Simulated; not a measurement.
# C in [He] 2s2 2p2: an all-electron calculation

Wanted: eigenvalues, radial structure and energy terms of neutral carbon.

The numbers are computed with a radial shooting solver on a logarithmic mesh, Libxc functionals (scalar-relativistic Kohn-Sham, exchange-only PBE, spin-polarised, spherical densities, finite nucleus; open shells are filled with parallel spins first), except any that are marked as measured or tabulated.

**1. The atom as given**

```
element            : carbon (Z = 6)
charge             : 0
electrons          : 6
configuration      : [He] 2s2 2p2
nuclear rms radius : 2.4702 fm
```

The outer shells:

C
```
[He] core
2s [↑↓]
2p [↑ ][↑ ][  ]
```

**2. The calculation**

Settings of this run:

```text
Z 6
configuration [He] 2s2 2p2
relativity scalar-relativistic
functional pbe,
spin polarised
nucleus finite rms 2.4702 fm
c 137.035999084
```

Run with:

```console
$ python run_ks.py task.json out
```

All runs below come from this command, one after another.

What does the calculation give?

As calculated:

```
                        quantity                   value
                    total energy       -37.66435 hartree
exchange-correlation share of it                 13.23 %
                            −T/E                  1.0008
          highest occupied level        2p up, -5.550 eV
    most extended occupied level  2p up, <r> = 1.77 bohr
 radius at density 0.001 e/bohr³               3.68 bohr
    maxima of the radial density                       2
         ionisation energy, NIST        11.260 (exp.) eV
```

What this shows: 2 principal shells are occupied and 2 maxima appear in the radial density. Minus the highest eigenvalue, 5.550 eV, is 49 % of the tabulated ionisation energy (11.260 eV); the potential of a semilocal functional falls off too fast, so its top eigenvalue is too shallow. Open shells are spherical and high-spin; term and fine-structure splittings are not resolved.

**Sources of the measured values.**

From NIST: ionisation energy of C 11.2603 eV.

Time and hardware: the run behind this took 0.14 s (wall time) on one thread (processor not recorded).
